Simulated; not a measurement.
# TlIO3: a listed cell, distorted in several ways

A set of self-consistent runs on TlIO3 under swapped elements, distortions that keep the symmetry, other functionals, to map its energy surface near the listed cell.

Computed with an electronic-structure code (DFT PBE, scalar-relativistic, plane waves, PAW, unless a step's input says otherwise).

## Step 1: The structure to begin with

Symmetry: R3m, No. 160, trigonal system. Conventional cell: a = 6.302 Å, b = 6.302 Å, c = 7.966 Å, α = 90.00°, β = 90.00°, γ = 120.00°. Tl (site symmetry 3m) has 9 O at 2.94 to 3.20 Å as nearest neighbours. I (site symmetry 3m) is surrounded by 3 O at 1.82 Å. O (site symmetry m) has 1 I at 1.82 Å as nearest neighbours.

Coordinates:

```xyz
5
Lattice="3.1508 1.8191 2.6554 -3.1508 1.8191 2.6554 0.0000 -3.6382 2.6554" Properties=species:S:1:pos:R:3 pbc="T T T"
Tl    0.0000    0.0000    0.0697
I     0.0000    0.0000    3.9980
O     1.3907    0.8029    4.8517
O    -1.3907    0.8029    4.8517
O     0.0000   -1.6059    4.8517
```

The structure comes from the Materials Project (structure only).

## Step 2: One element swapped, cell strained: Tl → Al, first probe

Against the listed cell: Al takes all sites of Tl, and lengths are scaled by 0.970 as a first guess of the size; strain xx, yy, zz, yz, xz, xy = -3.6, -3.6, +2.4, +0.0, +0.0, +0.0 %; atoms moved by 0.25 Å root mean square, at most 0.48 Å.

Contents of input.yaml:

```yaml
crystal:
  lattice:
    - [2.9467129211, 1.7012854982, 2.6380048398]
    - [-2.9467129211, 1.7012854982, 2.6380048398]
    - [0.0, -3.4025709964, 2.6380048398]
  atoms:
    - { symbol: Al, position: [0.0114316307, 0.0114316307, 0.0114316307] }
    - { symbol: I, position: [0.5615032668, 0.5615032668, 0.5615032668] }
    - { symbol: O, position: [0.8756623197, 0.4445513963, 0.4445513963] }
    - { symbol: O, position: [0.4445513963, 0.8756623197, 0.4445513963] }
    - { symbol: O, position: [0.4445513963, 0.4445513963, 0.8756623197] }
basis:
  ecutwfc: 420
kpoints:
  mp_grid: { grid: [6, 6, 6] }
hamiltonian:
  xc: pbe
scf:
  occupations: { method: gaussian, width: 0.1 }
output:
  forces: true
  stress: true
  eigenvalues: true
```

The log of the run, shortened:

```text
Warning: RAYON_NUM_THREADS=1 ignored (pool sized by the plan → 1); use --threads N
[...]
Pseudopotentials: kind: paw
Pseudopotential: Al, paw, valence charge 3, recommended cutoff 420 eV (normal), Al.paw
Pseudopotential: I, paw, valence charge 17, recommended cutoff 420 eV (normal), I.paw
Pseudopotential: O, paw, valence charge 6, recommended cutoff 420 eV (normal), O.paw
Functional definition: PBE
[...]
Crystal: 5 atoms, lattice volume = 79.349 Å³
Basis set: ecut = 420 eV, 1581 PW (Γ), exchange–correlation on 60×60×60 points (8 copies of the dense FFT grid, shifted against one another)
Bands: 24, of which v1, the nominal top of the filled ones, is band 19 counted from 1 (18 counted from 0)
Symmetry: 6 space group operations
Space group: R3m (ITA 160), of the structure as read, at distance tolerance 4.3e-5 Å
k-points: 32 of 216 (time reversal used)
[...]
SCF iter   1: F=—  HF=-9731.146598 eV  |F-HF|=—  |Δ(HF+E_count)|=         —  Δρ=1.22e-2  dr2=6.67e-2  ethr=1.77e-3  ⟨swp⟩=7.6  Hψ=4324  notcnv=0
[...]
SCF iter   9: F=-9731.159821 eV  HF=-9731.159821 eV  |F-HF|=1.00e-10  |Δ(HF+E_count)|=   2.65e-8  Δρ=3.06e-6  dr2=8.58e-9  ethr=2.63e-10  ⟨swp⟩=8.4  Hψ=3285  notcnv=0
[...]
SCF converged after 9 iterations
Free energy (F): -9731.159821 eV
[...]
E sigma→0 (E₀):  -9731.155065 eV
Entropy (-TS):   -0.009511 eV (-1.902 meV/atom)
Fermi energy:    8.526449 eV
[...]
--- Forces (eV/Å), atoms counted from 1 ---
  atom   1  Al     0.00000000     0.00000000     0.35816974
  atom   2  I     -0.00000000    -0.00000000   -20.55936772
  atom   3  O     26.94519790    15.55681726     6.73375181
  atom   4  O    -26.94519790    15.55681726     6.73375181
  atom   5  O     -0.00000000   -31.11363453     6.73375181
[...]
--- Stress (GPa, compression-positive) ---
      143.075928       0.000000       0.000000
        0.000000     143.075928       0.000000
        0.000000       0.000000      11.956000
  P = ⅓ Tr σ = 99.3693 GPa (993.693 kbar)
--- Band table (eV; the first three rows and the last of 32) ---
  k-point 0: bands = ["-40.9973", "-40.9973", "-40.6204", "-40.3652", "-40.3652", "-18.5820", "-14.2873", "-14.2873", "-2.8925", "-0.6405", "-0.6285", "-0.6285", "1.9363", "1.9363", "2.5600", "2.7564", "2.7564", "3.4061", "6.8064", "10.8914", "11.3946", "11.3946", "11.4674", "13.3865"]
[...]
```

Run time: 12 s. Hardware: 1 thread of an Arm CPU, shared host; peak memory 0.36 GiB.

## Step 3: One element swapped, cell strained: Tl → Al

input.yaml, as its differences from that of step 2:

```diff
@@ -14,3 +14,3 @@
 kpoints:
-  mp_grid: { grid: [6, 6, 6] }
+  mp_grid: { grid: [9, 9, 9] }
 hamiltonian:
```

The log of the run, shortened:

```text
Warning: RAYON_NUM_THREADS=1 ignored (pool sized by the plan → 1); use --threads N
[...]
[... 5 set-up lines as earlier in the session ...]
[...]
Crystal: 5 atoms, lattice volume = 79.349 Å³
Basis set: ecut = 420 eV, 1581 PW (Γ), exchange–correlation on 60×60×60 points (8 copies of the dense FFT grid, shifted against one another)
Bands: 24, of which v1, the nominal top of the filled ones, is band 19 counted from 1 (18 counted from 0)
[... 2 set-up lines as earlier in the session ...]
k-points: 85 of 729 (time reversal used)
[...]
SCF iter   1: F=—  HF=-9731.146693 eV  |F-HF|=—  |Δ(HF+E_count)|=         —  Δρ=1.24e-2  dr2=6.76e-2  ethr=1.77e-3  ⟨swp⟩=7.5  Hψ=11450  notcnv=0
[...]
SCF iter   9: F=-9731.159824 eV  HF=-9731.159824 eV  |F-HF|=3.27e-10  |Δ(HF+E_count)|=   2.95e-8  Δρ=3.28e-6  dr2=9.20e-9  ethr=2.63e-10  ⟨swp⟩=8.8  Hψ=8998  notcnv=0
[...]
SCF converged after 9 iterations
Free energy (F): -9731.159824 eV
[...]
E sigma→0 (E₀):  -9731.155051 eV
Entropy (-TS):   -0.009546 eV (-1.909 meV/atom)
Fermi energy:    8.526476 eV
[...]
--- Forces (eV/Å), atoms counted from 1 ---
  atom   1  Al     0.00000000     0.00000000     0.35869002
  atom   2  I     -0.00000000    -0.00000000   -20.57786153
  atom   3  O     26.93622205    15.55163505     6.73973967
  atom   4  O    -26.93622205    15.55163505     6.73973967
  atom   5  O     -0.00000000   -31.10327011     6.73973967
[...]
--- Stress (GPa, compression-positive) ---
      143.070792       0.000000       0.000000
        0.000000     143.070792       0.000000
        0.000000       0.000000      12.021546
  P = ⅓ Tr σ = 99.3877 GPa (993.877 kbar)
--- Band table (eV; the first three rows and the last of 85) ---
[... band rows left out ...]
[...]
```

Run time: 31 s. Hardware: 1 thread of an Arm CPU, shared host; peak memory 0.44 GiB.

## Step 4: One element swapped, cell strained: O → Se, first probe

Against the listed cell: Se takes all sites of O, and lengths are scaled by 1.202 as a first guess of the size; strain xx, yy, zz, yz, xz, xy = -1.5, -1.5, -3.0, +0.0, +0.0, +0.0 %; atoms moved by 0.10 Å root mean square, at most 0.19 Å.

Contents of input.yaml:

```yaml
crystal:
  lattice:
    - [3.7304101872, 2.1537533258, 3.0960613816]
    - [-3.7304101872, 2.1537533258, 3.0960613816]
    - [0.0, -4.3075066515, 3.0960613816]
  atoms:
    - { symbol: Tl, position: [0.0006678308, 0.0006678308, 0.0006678308] }
    - { symbol: I, position: [0.5263300624, 0.5263300624, 0.5263300624] }
    - { symbol: Se, position: [0.8928645092, 0.4589188038, 0.4589188038] }
    - { symbol: Se, position: [0.4589188038, 0.8928645092, 0.4589188038] }
    - { symbol: Se, position: [0.4589188038, 0.4589188038, 0.8928645092] }
basis:
  ecutwfc: 420
kpoints:
  mp_grid: { grid: [3, 3, 3] }
hamiltonian:
  xc: pbe
scf:
  occupations: { method: gaussian, width: 0.1 }
output:
  forces: true
  stress: true
  eigenvalues: true
```

The log of the run, shortened:

```text
Warning: RAYON_NUM_THREADS=1 ignored (pool sized by the plan → 1); use --threads N
[...]
[... 1 set-up line as earlier in the session ...]
Pseudopotential: Tl, paw, valence charge 13, recommended cutoff 420 eV (normal), Tl.paw
[... 1 set-up line as earlier in the session ...]
Pseudopotential: Se, paw, valence charge 16, recommended cutoff 420 eV (normal), Se.paw
[... 1 set-up line as earlier in the session ...]
[...]
Crystal: 5 atoms, lattice volume = 149.250 Å³
Basis set: ecut = 420 eV, 2921 PW (Γ), exchange–correlation on 72×72×72 points (8 copies of the dense FFT grid, shifted against one another)
Bands: 47, of which v1, the nominal top of the filled ones, is band 39 counted from 1 (38 counted from 0)
[... 1 set-up line as earlier in the session ...]
Space group: R3m (ITA 160), of the structure as read, at distance tolerance 5.3e-5 Å
k-points: 6 of 27 (time reversal used)
[...]
SCF iter   1: F=—  HF=-35353.301355 eV  |F-HF|=—  |Δ(HF+E_count)|=         —  Δρ=4.26e-3  dr2=5.29e-2  ethr=1.77e-3  ⟨swp⟩=8.8  Hψ=1381  notcnv=0
[...]
SCF iter   7: F=-35353.293363 eV  HF=-35353.293363 eV  |F-HF|=4.83e-8  |Δ(HF+E_count)|=   3.86e-7  Δρ=5.31e-6  dr2=5.19e-8  ethr=1.28e-10  ⟨swp⟩=9.8  Hψ=1269  notcnv=0
[...]
SCF converged after 7 iterations
Free energy (F): -35353.293363 eV
[...]
E sigma→0 (E₀):  -35353.293363 eV
Fermi energy:    8.340661 eV
[...]
--- Forces (eV/Å), atoms counted from 1 ---
  atom   1  Tl    -0.00000000    -0.00000000    -0.09973971
  atom   2  I      0.00000000    -0.00000000   -18.08064212
  atom   3  Se    13.81238700     7.97458535     6.06012397
  atom   4  Se   -13.81238700     7.97458535     6.06012397
  atom   5  Se     0.00000000   -15.94917070     6.06012397
[...]
--- Stress (GPa, compression-positive) ---
       48.304680       0.000000       0.000000
        0.000000      48.304680      -0.000000
       -0.000000      -0.000000      16.919050
  P = ⅓ Tr σ = 37.8428 GPa (378.428 kbar)
--- Band table (eV; the first three rows and the last of 6) ---
[...]
```

Run time: 7.4 s. Hardware: 1 thread of an Arm CPU, shared host; peak memory 0.36 GiB.

## Step 5: Substitution of an element, cell strained: O → Se

input.yaml, as its differences from that of step 4:

```diff
@@ -14,3 +14,3 @@
 kpoints:
-  mp_grid: { grid: [3, 3, 3] }
+  mp_grid: { grid: [6, 6, 6] }
 hamiltonian:
@@ -18,3 +18,3 @@
 scf:
-  occupations: { method: gaussian, width: 0.1 }
+  occupations: { method: gaussian, width: 0.02 }
 output:
```

The log of the run, shortened:

```text
Warning: RAYON_NUM_THREADS=1 ignored (pool sized by the plan → 1); use --threads N
[...]
[... 5 set-up lines as earlier in the session ...]
[...]
Crystal: 5 atoms, lattice volume = 149.250 Å³
Basis set: ecut = 420 eV, 2921 PW (Γ), exchange–correlation on 72×72×72 points (8 copies of the dense FFT grid, shifted against one another)
Bands: 47, of which v1, the nominal top of the filled ones, is band 39 counted from 1 (38 counted from 0)
[... 2 set-up lines as earlier in the session ...]
k-points: 32 of 216 (time reversal used)
[...]
SCF iter   1: F=—  HF=-35353.294800 eV  |F-HF|=—  |Δ(HF+E_count)|=         —  Δρ=4.15e-3  dr2=4.88e-2  ethr=1.77e-3  ⟨swp⟩=8.8  Hψ=7348  notcnv=0  defer=5
[...]
SCF iter   7: F=-35353.287432 eV  HF=-35353.287432 eV  |F-HF|=8.09e-8  |Δ(HF+E_count)|=   7.22e-7  Δρ=6.44e-6  dr2=6.93e-8  ethr=1.28e-10  ⟨swp⟩=9.1  Hψ=6810  notcnv=0
[...]
SCF converged after 7 iterations
Free energy (F): -35353.287432 eV
[...]
E sigma→0 (E₀):  -35353.287432 eV
Fermi energy:    8.326626 eV
[...]
--- Forces (eV/Å), atoms counted from 1 ---
  atom   1  Tl     0.00000000    -0.00000000    -0.09656240
  atom   2  I      0.00000000    -0.00000000   -18.09056795
  atom   3  Se    13.79461745     7.96432610     6.06240023
  atom   4  Se   -13.79461745     7.96432610     6.06240023
  atom   5  Se     0.00000000   -15.92865219     6.06240023
[...]
--- Stress (GPa, compression-positive) ---
       48.363169       0.000000      -0.000000
        0.000000      48.363169      -0.000000
        0.000000      -0.000000      16.911355
  P = ⅓ Tr σ = 37.8792 GPa (378.792 kbar)
--- Band table (eV; the first three rows and the last of 32) ---
[...]
```

Run time: 35 s. Hardware: 1 thread of an Arm CPU, shared host; peak memory 0.45 GiB.

## Step 6: A change within the space group

The change: strain xx, yy, zz, yz, xz, xy = +0.2, +0.2, -5.8, +0.0, +0.0, +0.0 %; atoms moved by 0.10 Å root mean square, at most 0.13 Å.

Contents of input.yaml:

```yaml
crystal:
  lattice:
    - [3.1562119437, 1.8222398153, 2.5006749159]
    - [-3.1562119437, 1.8222398153, 2.5006749159]
    - [0.0, -3.6444796307, 2.5006749159]
  atoms:
    - { symbol: Tl, position: [0.0212650032, 0.0212650032, 0.0212650032] }
    - { symbol: I, position: [0.5183627651, 0.5183627651, 0.5183627651] }
    - { symbol: O, position: [0.9010920662, 0.4484900878, 0.4484900878] }
    - { symbol: O, position: [0.4484900878, 0.9010920662, 0.4484900878] }
    - { symbol: O, position: [0.4484900878, 0.4484900878, 0.9010920662] }
basis:
  ecutwfc: 420
kpoints:
  mp_grid: { grid: [6, 6, 6] }
hamiltonian:
  xc: pbe
scf:
  occupations: { method: gaussian, width: 0.02 }
output:
  forces: true
  stress: true
  eigenvalues: true
```

The log of the run, shortened:

```text
Warning: RAYON_NUM_THREADS=1 ignored (pool sized by the plan → 1); use --threads N
[...]
[... 5 set-up lines as earlier in the session ...]
[...]
Crystal: 5 atoms, lattice volume = 86.294 Å³
Basis set: ecut = 420 eV, 1719 PW (Γ), exchange–correlation on 60×60×60 points (8 copies of the dense FFT grid, shifted against one another)
Bands: 29, of which v1, the nominal top of the filled ones, is band 24 counted from 1 (23 counted from 0)
[... 1 set-up line as earlier in the session ...]
Space group: R3m (ITA 160), of the structure as read, at distance tolerance 4.4e-5 Å
k-points: 32 of 216 (time reversal used)
[...]
SCF iter   1: F=—  HF=-20653.601035 eV  |F-HF|=—  |Δ(HF+E_count)|=         —  Δρ=3.87e-3  dr2=6.29e-3  ethr=1.77e-3  ⟨swp⟩=8.3  Hψ=4998  notcnv=0
[...]
SCF iter   7: F=-20653.601699 eV  HF=-20653.601699 eV  |F-HF|=1.74e-8  |Δ(HF+E_count)|=   2.68e-7  Δρ=4.15e-6  dr2=1.81e-8  ethr=2.08e-10  ⟨swp⟩=6.5  Hψ=4014  notcnv=0
[...]
SCF converged after 7 iterations
Free energy (F): -20653.601699 eV
[...]
E sigma→0 (E₀):  -20653.601699 eV
Fermi energy:    9.170578 eV
[...]
--- Forces (eV/Å), atoms counted from 1 ---
  atom   1  Tl    -0.00000000     0.00000000    -0.19476168
  atom   2  I      0.00000000     0.00000000    -6.36502063
  atom   3  O      2.16734211     1.25131555     2.18659834
  atom   4  O     -2.16734211     1.25131555     2.18659834
  atom   5  O      0.00000000    -2.50263110     2.18659834
[...]
--- Stress (GPa, compression-positive) ---
       17.135659      -0.000000       0.000000
       -0.000000      17.135659       0.000000
        0.000000       0.000000      14.276844
  P = ⅓ Tr σ = 16.1827 GPa (161.827 kbar)
--- Band table (eV; the first three rows and the last of 32) ---
[... band rows left out ...]
[...]
```

Wall time 12 s (1 thread of an Arm CPU, shared host); peak memory 0.34 GiB.

## Step 7: Another functional, on a distorted cell: r2SCAN

Against the listed cell: strain xx, yy, zz, yz, xz, xy = +3.4, +3.4, +3.4, +0.0, +0.0, +0.0 %.

Contents of input.yaml:

```yaml
crystal:
  lattice:
    - [3.256722227, 1.8802694545, 2.7447092624]
    - [-3.256722227, 1.8802694545, 2.7447092624]
    - [0.0, -3.7605389089, 2.7447092624]
  atoms:
    - { symbol: Tl, position: [0.00875085, 0.00875085, 0.00875085] }
    - { symbol: I, position: [0.50186733, 0.50186733, 0.50186733] }
    - { symbol: O, position: [0.90328765, 0.46189709, 0.46189709] }
    - { symbol: O, position: [0.46189709, 0.90328765, 0.46189709] }
    - { symbol: O, position: [0.46189709, 0.46189709, 0.90328765] }
basis:
  ecutwfc: 500
kpoints:
  mp_grid: { grid: [6, 6, 6] }
hamiltonian:
  xc: r2scan
scf:
  occupations: { method: gaussian, width: 0.02 }
output:
  forces: true
  stress: true
  eigenvalues: true
```

The log of the run, shortened:

```text
Warning: RAYON_NUM_THREADS=1 ignored (pool sized by the plan → 1); use --threads N
[...]
[... 1 set-up line as earlier in the session ...]
Pseudopotential: Tl, paw, valence charge 13, recommended cutoff 500 eV (meta_gga), Tl.paw
Pseudopotential: I, paw, valence charge 17, recommended cutoff 500 eV (meta_gga), I.paw
Pseudopotential: O, paw, valence charge 6, recommended cutoff 500 eV (meta_gga), O.paw
Functional definition: r2SCAN
[...]
Crystal: 5 atoms, lattice volume = 100.844 Å³
Basis set: ecut = 500 eV, 2549 PW (Γ), exchange–correlation on 144×144×144 points (64 copies of the dense FFT grid, shifted against one another)
Bands: 29, of which v1, the nominal top of the filled ones, is band 24 counted from 1 (23 counted from 0)
[... 1 set-up line as earlier in the session ...]
Space group: R3m (ITA 160), of the structure as read, at distance tolerance 4.7e-5 Å
k-points: 32 of 216 (time reversal used)
[...]
SCF iter   1: F=—  HF=-20687.097010 eV  |F-HF|=—  |Δ(HF+E_count)|=         —  Δρ=7.33e-3  dr2=6.07e-2  dr2_τ=1.67e-1  ethr=1.77e-3  ⟨swp⟩=8.3  Hψ=4949  notcnv=0
[...]
SCF iter   7: F=-20687.131532 eV  HF=-20687.131532 eV  |F-HF|=2.04e-8  |Δ(HF+E_count)|=   4.50e-7  Δρ=6.01e-6  dr2=3.95e-8  dr2_τ=2.24e-9  ethr=2.08e-10  ⟨swp⟩=9.6  Hψ=4759  notcnv=0
[...]
SCF converged after 7 iterations
Free energy (F): -20687.131532 eV
[...]
E sigma→0 (E₀):  -20687.131532 eV
Fermi energy:    5.917813 eV
[...]
--- Forces (eV/Å), atoms counted from 1 ---
  atom   1  Tl    -0.00000000     0.00000000     0.07558832
  atom   2  I     -0.00000000     0.00000000     2.41606040
  atom   3  O     -1.14193850    -0.65929850    -0.83064612
  atom   4  O      1.14193850    -0.65929850    -0.83064612
  atom   5  O      0.00000000     1.31859700    -0.83064612
[...]
--- Stress (GPa, compression-positive) ---
       -7.856546      -0.000000      -0.000000
        0.000000      -7.856546       0.000000
       -0.000000       0.000000      -5.463439
  P = ⅓ Tr σ = -7.0588 GPa (-70.588 kbar)
--- Band table (eV; the first three rows and the last of 32) ---
[...]
```

Wall time 39 s (1 thread of an Arm CPU, shared host); peak memory 0.54 GiB.

## Step 8: Results

| step | case | energy (meV/atom) | pressure (GPa) | largest force (eV/Å) | gap on the mesh (eV) |
| --- | --- | --- | --- | --- | --- |
|  | listed cell, run earlier | 0 | 4.2 | 0.85 | 2.78 |
| 3 | one element swapped, cell strained: Tl → Al | n/a | 99.4 | 31.83 | 0.00 |
| 5 | substitution of an element, cell strained: O → Se | n/a | 37.9 | 18.09 | 2.20 |
| 6 | a change within the space group | +176.5 | 16.2 | 6.37 | 2.09 |
| 7 | another functional, on a distorted cell: r2SCAN | n/a | -7.1 | 2.42 | 2.97 |

Energies are counted from the listed cell, with the smearing taken to zero. Other atoms or functionals have another zero of energy (n/a). A gap of 0.00 means none on the mesh at this level.

What this shows: The listed cell carries 4.2 GPa and forces up to 0.85 eV/Å at this level, so it is not this functional's equilibrium. No comparable point lies below the listed cell. Spin-orbit coupling is left out, which matters for the bands of I, Tl. Spin polarisation is off in the runs that give these values; a magnetic solution could lie lower. Where forces pass 15 eV/Å atoms stand far too close, the PAW spheres overlap strongly and those numbers are rough.

The gaps are Kohn-Sham values of a semilocal functional, not quasiparticle or optical gaps. Such gaps usually fall short of the measured ones; spin-orbit coupling, left out here, narrows gaps with I, Tl, so the two errors partly cancel.
